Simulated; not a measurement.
# TiNH3+ (quartet): B2PLYP, PBE-QIDH, RPA-PBE over vertical gaps between states and displaced geometries, def2-SVP

Aim: run TiNH3+ (quartet) with these functionals over vertical gaps between states and displaced geometries, and hold them against the top wave-function level at the same points.

Program: an electronic-structure code, Gaussian basis. Level of theory: def2-SVP, all electrons in the functionals, frozen cores in the correlation of double hybrids and RPA. These are calculated values, not measurements.

The runs, in order: B2PLYP, PBE-QIDH, RPA-PBE, at charge 1, quartet; charge 1, doublet; charge 1, sextet; displaced geometry v1; displaced geometry v2 (not every functional at every point).

13 further runs of the same task are left out: 7 that didn't finish, 6 set aside as unsound or not needed. Runs told in other sessions of the task aren't counted.

## (1) The system

The geometry is a PBE0/def2-TZVP stationary point (not a proven minimum).

5 atoms, charge 1, spin multiplicity 4.

Atoms are counted from 1 here; the program's logs count them from 0.

Bond lengths: Ti1–N2 2.183 Å, N2–H3 1.020 Å, N2–H4 1.020 Å, N2–H5 1.020 Å. Angles: Ti1–N2–H3 112.8°, Ti1–N2–H4 112.8°, Ti1–N2–H5 112.8°, H3–N2–H4 106.0°, H3–N2–H5 106.0°, H4–N2–H5 106.0°.

Coordinates:

```xyz
5
charge 1, multiplicity 4
Ti   -0.5911    0.0042    0.0037
N     1.5914   -0.0113   -0.0100
H     1.9797   -0.9545   -0.0076
H     1.9948    0.4603    0.7995
H     1.9845    0.4519   -0.8294
```

No dispersion term is added.

The geometry shown and the zero of energy belong to the point charge 1, quartet. The yardstick, UCCSD(T), and other wave-function levels (R restricted, U unrestricted, valence and pair active spaces) come from earlier runs.

## (2) B2PLYP, charge 1, quartet

in.yaml

```yaml
crystal:
  periodic: [false, false, false]
  atoms:
    - {symbol: Ti, position_ang: [-0.591140, 0.004192, 0.003728]}
    - {symbol: N, position_ang: [1.591360, -0.011285, -0.010035]}
    - {symbol: H, position_ang: [1.979722, -0.954494, -0.007646]}
    - {symbol: H, position_ang: [1.994844, 0.460308, 0.799455]}
    - {symbol: H, position_ang: [1.984513, 0.451928, -0.829388]}
basis:
  gaussian: {orbitals: def2-SVP}
total_charge: 1
magnetization: {spin_polarized: true, initial_magnetization: 3}
hamiltonian: {xc: {name: B2PLYP}}
correlation: {electrons: outside_noble_gas}
```

Started as:

```sh
$ dft run in.yaml --threads 1 --pin off --events-out ev --progress --plain --max-ram 2393MiB
```

The log of the run:

```text
Functional definition: B2PLYP
  name "B2PLYP"
  cite "Grimme, J. Chem. Phys. 124, 034108 (2006) doi:10.1063/1.2148954"
  cite "Becke, Phys. Rev. A 38, 3098 (1988) doi:10.1103/PhysRevA.38.3098"
  cite "Lee, Yang & Parr, Phys. Rev. B 37, 785 (1988) doi:10.1103/PhysRevB.37.785"
  parameter a = 0.53
  parameter c = 0.27
  exchange = (1 - a)*b88_x + a*exact_x
  correlation = (1 - c)*lyp_c + c*(mp2_os + mp2_ss)
652 factors; integrals over basis functions are off by at most 9.6e-4 eV
mean field evaluation 1: about -24621.7684 eV, gradient 4.9e1 eV
mean field evaluation 2: about -24621.8277 eV, gradient 4.9e1 eV
mean field evaluation 4: about -24631.5639 eV, gradient 3.0e0 eV
mean field evaluation 8: about -24631.6598 eV, gradient 3.6e-1 eV
mean field evaluation 16: about -24632.1770 eV, gradient 4.3e-1 eV
mean field evaluation 32: about -24632.1582 eV, gradient 2.2e0 eV
mean field -24632.17895750 eV, -905.2158803976 hartree, gradient 2.1e-6 eV, S^2 3.751735; 6 other end points of the search recorded, 0 dependent functions left out
10 core orbitals not correlated: weight in the atoms' cores, before any rotation towards them, 0.998 or more for the frozen orbitals, at most 0.001 for the correlated occupied ones
reference -24632.17909324 eV, -905.2158853859 hartree; 7, 4 occupied and 43, 46 virtual orbitals, 652 factors
second order -6.78048925 eV of doubles, -0.00000000 eV of singles
Total energy: -24634.00982534 eV, -905.2831635497 hartree
```

Run time: 17 s. Hardware: 1 thread of Arm Neoverse V1, shared host.

From the report: ⟨S²⟩ of the determinant 3.752 (pure quartet: 3.75).

## (3) B2PLYP, charge 1, doublet

in.yaml, as its differences from that of step 2:

```diff
@@ -11,3 +11,3 @@
 total_charge: 1
-magnetization: {spin_polarized: true, initial_magnetization: 3}
+magnetization: {spin_polarized: true, initial_magnetization: 1}
 hamiltonian: {xc: {name: B2PLYP}}
```

The command is unchanged.

The log of the run (excerpt; [...] marks lines left out):

```text
Functional definition: B2PLYP
  name "B2PLYP"
  cite "Grimme, J. Chem. Phys. 124, 034108 (2006) doi:10.1063/1.2148954"
  cite "Becke, Phys. Rev. A 38, 3098 (1988) doi:10.1103/PhysRevA.38.3098"
  cite "Lee, Yang & Parr, Phys. Rev. B 37, 785 (1988) doi:10.1103/PhysRevB.37.785"
[...]
652 factors; integrals over basis functions are off by at most 9.6e-4 eV
[...]
mean field -24631.72434216 eV, -905.1991735921 hartree, gradient 5.1e-7 eV, S^2 1.751562; 11 other end points of the search recorded, 0 dependent functions left out
10 core orbitals not correlated: weight in the atoms' cores, before any rotation towards them, 0.999 or more for the frozen orbitals, at most 0.001 for the correlated occupied ones
reference -24631.72448849 eV, -905.1991789696 hartree; 6, 5 occupied and 44, 45 virtual orbitals, 652 factors
second order -6.82912946 eV of doubles, -0.00000000 eV of singles
Total energy: -24633.56835345 eV, -905.2669397568 hartree
```

Wall time 71 s (1 thread of Arm Neoverse V1, shared host).

From the report: ⟨S²⟩ of the determinant 1.752 (pure doublet: 0.75). The determinant of B2PLYP (⟨S²⟩ 1.75) is far from a pure spin state, so its energy mixes those of several spin states; that is harmless only where they are near-degenerate.

From charge 1, quartet: +0.441 eV.

## (4) B2PLYP, charge 1, sextet

in.yaml, as its differences from that of step 3:

```diff
@@ -11,3 +11,3 @@
 total_charge: 1
-magnetization: {spin_polarized: true, initial_magnetization: 1}
+magnetization: {spin_polarized: true, initial_magnetization: 5}
 hamiltonian: {xc: {name: B2PLYP}}
```

Same command.

The log of the run (excerpt; [...] marks lines left out):

```text
Functional definition: B2PLYP
  name "B2PLYP"
  cite "Grimme, J. Chem. Phys. 124, 034108 (2006) doi:10.1063/1.2148954"
  cite "Becke, Phys. Rev. A 38, 3098 (1988) doi:10.1103/PhysRevA.38.3098"
  cite "Lee, Yang & Parr, Phys. Rev. B 37, 785 (1988) doi:10.1103/PhysRevB.37.785"
[...]
652 factors; integrals over basis functions are off by at most 9.6e-4 eV
[...]
mean field -24624.16076504 eV, -904.9212172595 hartree, gradient 4.7e-8 eV, S^2 8.753535; 6 other end points of the search recorded, 0 dependent functions left out
10 core orbitals not correlated: weight in the atoms' cores, before any rotation towards them, 0.994 or more for the frozen orbitals, at most 0.005 for the correlated occupied ones
reference -24624.16091555 eV, -904.9212227907 hartree; 8, 3 occupied and 42, 47 virtual orbitals, 652 factors
second order -5.80476733 eV of doubles, -0.00000000 eV of singles
Total energy: -24625.72820273 eV, -904.9788195321 hartree
```

Wall time 33 s (1 thread of Arm Neoverse V1, shared host).

From the report: ⟨S²⟩ of the determinant 8.754 (pure sextet: 8.75).

From charge 1, quartet: +8.282 eV.

## (5) B2PLYP, displaced geometry v1

in.yaml

```yaml
crystal:
  periodic: [false, false, false]
  atoms:
    - {symbol: Ti, position_ang: [-0.589305, 0.007365, 0.008514]}
    - {symbol: N, position_ang: [1.592361, -0.024255, -0.016402]}
    - {symbol: H, position_ang: [2.028687, -0.908154, -0.056626]}
    - {symbol: H, position_ang: [1.941033, 0.443834, 0.780277]}
    - {symbol: H, position_ang: [1.888317, 0.451634, -0.900054]}
basis:
  gaussian: {orbitals: def2-SVP}
total_charge: 1
magnetization: {spin_polarized: true, initial_magnetization: 3}
hamiltonian: {xc: {name: B2PLYP}}
correlation: {electrons: outside_noble_gas}
```

Launched as before.

The log of the run (excerpt; [...] marks lines left out):

```text
Functional definition: B2PLYP
  name "B2PLYP"
  cite "Grimme, J. Chem. Phys. 124, 034108 (2006) doi:10.1063/1.2148954"
  cite "Becke, Phys. Rev. A 38, 3098 (1988) doi:10.1103/PhysRevA.38.3098"
  cite "Lee, Yang & Parr, Phys. Rev. B 37, 785 (1988) doi:10.1103/PhysRevB.37.785"
[...]
649 factors; integrals over basis functions are off by at most 1.1e-3 eV
[...]
mean field -24632.07470689 eV, -905.2120492582 hartree, gradient 9.7e-7 eV, S^2 3.751779; 6 other end points of the search recorded, 0 dependent functions left out
10 core orbitals not correlated: weight in the atoms' cores, before any rotation towards them, 0.998 or more for the frozen orbitals, at most 0.001 for the correlated occupied ones
reference -24632.07484232 eV, -905.2120542351 hartree; 7, 4 occupied and 43, 46 virtual orbitals, 649 factors
second order -6.74957483 eV of doubles, -0.00000000 eV of singles
Total energy: -24633.89722752 eV, -905.2790256561 hartree
```

Run time: 22 s. Hardware: 1 thread of Arm Neoverse V1, shared host.

From the report: ⟨S²⟩ of the determinant 3.752 (pure quartet: 3.75).

From charge 1, quartet: +0.113 eV.

## (6) B2PLYP, displaced geometry v2

in.yaml

```yaml
crystal:
  periodic: [false, false, false]
  atoms:
    - {symbol: Ti, position_ang: [-0.552424, 0.005519, 0.002099]}
    - {symbol: N, position_ang: [1.465201, -0.001584, -0.000071]}
    - {symbol: H, position_ang: [1.930184, -0.977217, -0.005862]}
    - {symbol: H, position_ang: [2.028414, 0.382316, 0.819453]}
    - {symbol: H, position_ang: [1.915025, 0.354803, -0.912272]}
basis:
  gaussian: {orbitals: def2-SVP}
total_charge: 1
magnetization: {spin_polarized: true, initial_magnetization: 3}
hamiltonian: {xc: {name: B2PLYP}}
correlation: {electrons: outside_noble_gas}
```

The command is unchanged.

The log of the run (excerpt; [...] marks lines left out):

```text
Functional definition: B2PLYP
  name "B2PLYP"
  cite "Grimme, J. Chem. Phys. 124, 034108 (2006) doi:10.1063/1.2148954"
  cite "Becke, Phys. Rev. A 38, 3098 (1988) doi:10.1103/PhysRevA.38.3098"
  cite "Lee, Yang & Parr, Phys. Rev. B 37, 785 (1988) doi:10.1103/PhysRevB.37.785"
[...]
649 factors; integrals over basis functions are off by at most 1.1e-3 eV
[...]
mean field -24631.72681647 eV, -905.1992645212 hartree, gradient 7.1e-8 eV, S^2 3.751904; 6 other end points of the search recorded, 0 dependent functions left out
10 core orbitals not correlated: weight in the atoms' cores, before any rotation towards them, 0.996 or more for the frozen orbitals, at most 0.002 for the correlated occupied ones
reference -24631.72695451 eV, -905.1992695939 hartree; 7, 4 occupied and 43, 46 virtual orbitals, 649 factors
second order -7.01780190 eV of doubles, -0.00000000 eV of singles
Total energy: -24633.62176102 eV, -905.2689024490 hartree
```

Run time: 22 s. Hardware: 1 thread of Arm Neoverse V1, shared host.

From the report: ⟨S²⟩ of the determinant 3.752 (pure quartet: 3.75).

From charge 1, quartet: +0.388 eV.

## (7) PBE-QIDH, charge 1, quartet

in.yaml

```yaml
crystal:
  periodic: [false, false, false]
  atoms:
    - {symbol: Ti, position_ang: [-0.591140, 0.004192, 0.003728]}
    - {symbol: N, position_ang: [1.591360, -0.011285, -0.010035]}
    - {symbol: H, position_ang: [1.979722, -0.954494, -0.007646]}
    - {symbol: H, position_ang: [1.994844, 0.460308, 0.799455]}
    - {symbol: H, position_ang: [1.984513, 0.451928, -0.829388]}
basis:
  gaussian: {orbitals: def2-SVP}
total_charge: 1
magnetization: {spin_polarized: true, initial_magnetization: 3}
hamiltonian: {xc: {name: PBE-QIDH}}
correlation: {electrons: outside_noble_gas}
```

Launched as before.

The log of the run (excerpt; [...] marks lines left out):

```text
Functional definition: PBE-QIDH
  name "PBE-QIDH"
  cite "Brémond, Sancho-García, Pérez-Jiménez & Adamo, J. Chem. Phys. 141, 031101 (2014) doi:10.1063/1.4890314"
  cite "Perdew, Burke & Ernzerhof, Phys. Rev. Lett. 77, 3865 (1996) doi:10.1103/PhysRevLett.77.3865"
[...]
652 factors; integrals over basis functions are off by at most 9.6e-4 eV
[...]
mean field -24626.89181616 eV, -905.0215815369 hartree, gradient 9.1e-10 eV, S^2 3.752190; 6 other end points of the search recorded, 0 dependent functions left out
10 core orbitals not correlated: weight in the atoms' cores, before any rotation towards them, 0.998 or more for the frozen orbitals, at most 0.001 for the correlated occupied ones
reference -24626.89183111 eV, -905.0215820865 hartree; 7, 4 occupied and 43, 46 virtual orbitals, 652 factors
second order -6.25137975 eV of doubles, -0.00000000 eV of singles
Total energy: -24628.97562436 eV, -905.0981600760 hartree
```

Run time: 25 s. Hardware: 1 thread of Arm Neoverse V1, shared host.

From the report: ⟨S²⟩ of the determinant 3.752 (pure quartet: 3.75).

(Part 1 of 2 ends here.)
